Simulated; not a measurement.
Geometry optimisation, DFT PBE-D3(BJ), scalar-relativistic, plane waves, PAW.

input.yaml

```yaml
crystal:
  lattice:
    - [5.610185, 0.0, 0.0]
    - [2.805093, 4.858563, 0.0]
    - [0.0, 0.0, 18.725871]
  atoms:
    - { symbol: Mg, position: [0.0, 0.0, 0.0534021] }
    - { symbol: O, position: [0.3333333, 0.8333333, 0.1145567] }
    - { symbol: Mg, position: [0.0, 0.5, 0.0534021] }
    - { symbol: O, position: [0.3333333, 0.3333333, 0.1145567] }
    - { symbol: Mg, position: [0.5, 0.0, 0.0534021] }
    - { symbol: O, position: [0.8333333, 0.8333333, 0.1145567] }
    - { symbol: Mg, position: [0.5, 0.5, 0.0534021] }
    - { symbol: O, position: [0.8333333, 0.3333333, 0.1145567] }
    - { symbol: Mg, position: [0.6666667, 0.6666667, 0.1757114] }
    - { symbol: O, position: [0.0, 0.5, 0.236866] }
    - { symbol: Mg, position: [0.6666667, 0.1666667, 0.1757114] }
    - { symbol: O, position: [0.0, 0.0, 0.236866] }
    - { symbol: Mg, position: [0.1666667, 0.6666667, 0.1757114] }
    - { symbol: O, position: [0.5, 0.5, 0.236866] }
    - { symbol: Mg, position: [0.1666667, 0.1666667, 0.1757114] }
    - { symbol: O, position: [0.5, 0.0, 0.236866] }
    - { symbol: Mg, position: [0.3333333, 0.3333333, 0.2980207] }
    - { symbol: O, position: [0.6666667, 0.1666667, 0.3591753] }
    - { symbol: Mg, position: [0.3333333, 0.8333333, 0.2980207] }
    - { symbol: O, position: [0.6666667, 0.6666667, 0.3591753] }
    - { symbol: Mg, position: [0.8333333, 0.3333333, 0.2980207] }
    - { symbol: O, position: [0.1666667, 0.1666667, 0.3591753] }
    - { symbol: Mg, position: [0.8333333, 0.8333333, 0.2980207] }
    - { symbol: O, position: [0.1666667, 0.6666667, 0.3591753] }
    - { symbol: Si, position: [0.7296851, 0.8724214, 0.4900104] }
    - { symbol: H, position: [0.7353429, 1.1183132, 0.4636917] }
    - { symbol: H, position: [0.4783401, 0.8781054, 0.4636917] }
    - { symbol: H, position: [0.9753783, 0.6211064, 0.4636917] }
    - { symbol: H, position: [0.7296851, 0.8724214, 0.5690454] }
basis:
  ecutwfc: 420.0
kpoints:
  mp_grid: { grid: [2, 2, 1] }
hamiltonian:
  xc: pbe
  dispersion: d3bj
  pseudopotentials: { kind: paw, paw: { folder: soft_1 } }
scf:
  occupations: { method: gaussian, width: 0.05 }
  lower_state_search: "off"
relax:
  f_tol: 0.03
  max_steps: 60
  adjacent_minimum: "off"
  constraints: [{ sites: [0, 1, 2, 3, 4, 5, 6, 7] }]
output:
  write_density: true
  write_potential: true
  elf: true
  volumetric_format: npy
```

Command:

```bash
$ dft run input.yaml --threads 2 --pin off --max-ram 5120MiB --backend cpu --events-out ev --progress --plain --runs-dir out
```

Question: Where does it end, and by what steps?

Answer: It converged. Limits of this set-up: coarse k mesh, thin slab, slab without dipole correction. After 35 steps the energy has fallen by 14.296 eV; Si25 moved furthest, 1.86 Å. Parted: Si25–H26 (1.48 → 2.57 Å), Si25–H28 (1.48 → 2.60 Å). Joined: O18–H26 (1.99 → 0.96 Å), Mg19–Si25 (4.29 → 2.59 Å), O20–Si25 (2.81 → 1.65 Å), O22–Si25 (3.67 → 1.65 Å), O24–H28 (2.31 → 0.96 Å).

```
step  energy less start (eV)  largest force component (eV/Å)  accepted
   0                  0.0000                           2.614       yes
   2                 -2.5659                           1.703       yes
   4                 -4.7057                           2.952       yes
   6                 -5.1289                           2.190       yes
   8                 -5.8675                           1.226       yes
  10                 -7.1426                           0.940       yes
  12                 -8.0723                           0.911       yes
  14                 -9.5743                           2.925       yes
  16                -10.9469                           5.118       yes
  18                -11.6481                           1.347       yes
  20                -12.2208                           0.949       yes
  22                -12.5571                           0.700       yes
  24                -12.7074                           0.969       yes
  26                -13.0418                           2.145       yes
  28                -13.4510                           0.826       yes
  30                -13.9868                           0.593       yes
  32                -14.2556                           0.366       yes
  34                -14.2944                           0.098       yes
  35                -14.2962                           0.028       yes
```

```xyz
29
Lattice="5.6102 0.0000 0.0000 2.8051 4.8586 0.0000 0.0000 0.0000 18.7259" Properties=species:S:1:pos:R:3
Mg 0.000 0.000 1.000
O 4.208 4.049 2.145
Mg 1.403 2.429 1.000
O 2.805 1.620 2.145
Mg 2.805 0.000 1.000
O 7.013 4.049 2.145
Mg 4.208 2.429 1.000
O 5.610 1.620 2.145
Mg 5.613 3.231 3.429
O 1.396 2.425 4.694
Mg 4.214 0.813 3.434
O -0.003 0.014 4.654
Mg 2.802 3.237 3.428
O 4.219 2.418 4.654
Mg 1.398 0.816 3.429
O 2.806 0.000 4.651
Mg 2.818 1.598 5.923
O 4.254 0.835 7.020
Mg 4.172 4.027 5.807
O 5.563 3.356 7.185
Mg 5.683 1.661 6.049
O 1.481 0.711 7.186
Mg 7.002 4.070 5.923
O 2.778 3.223 6.970
Si 4.953 4.479 8.232
H 7.166 5.756 7.975
H 3.929 3.889 9.156
H 8.325 3.184 7.930
H 5.966 5.062 9.168
```

Run time: 4.6 min on 2 threads of AMD EPYC 7R43 64-Core Processor (Zen 3), with other jobs on the host, peak memory 1.1 GiB.
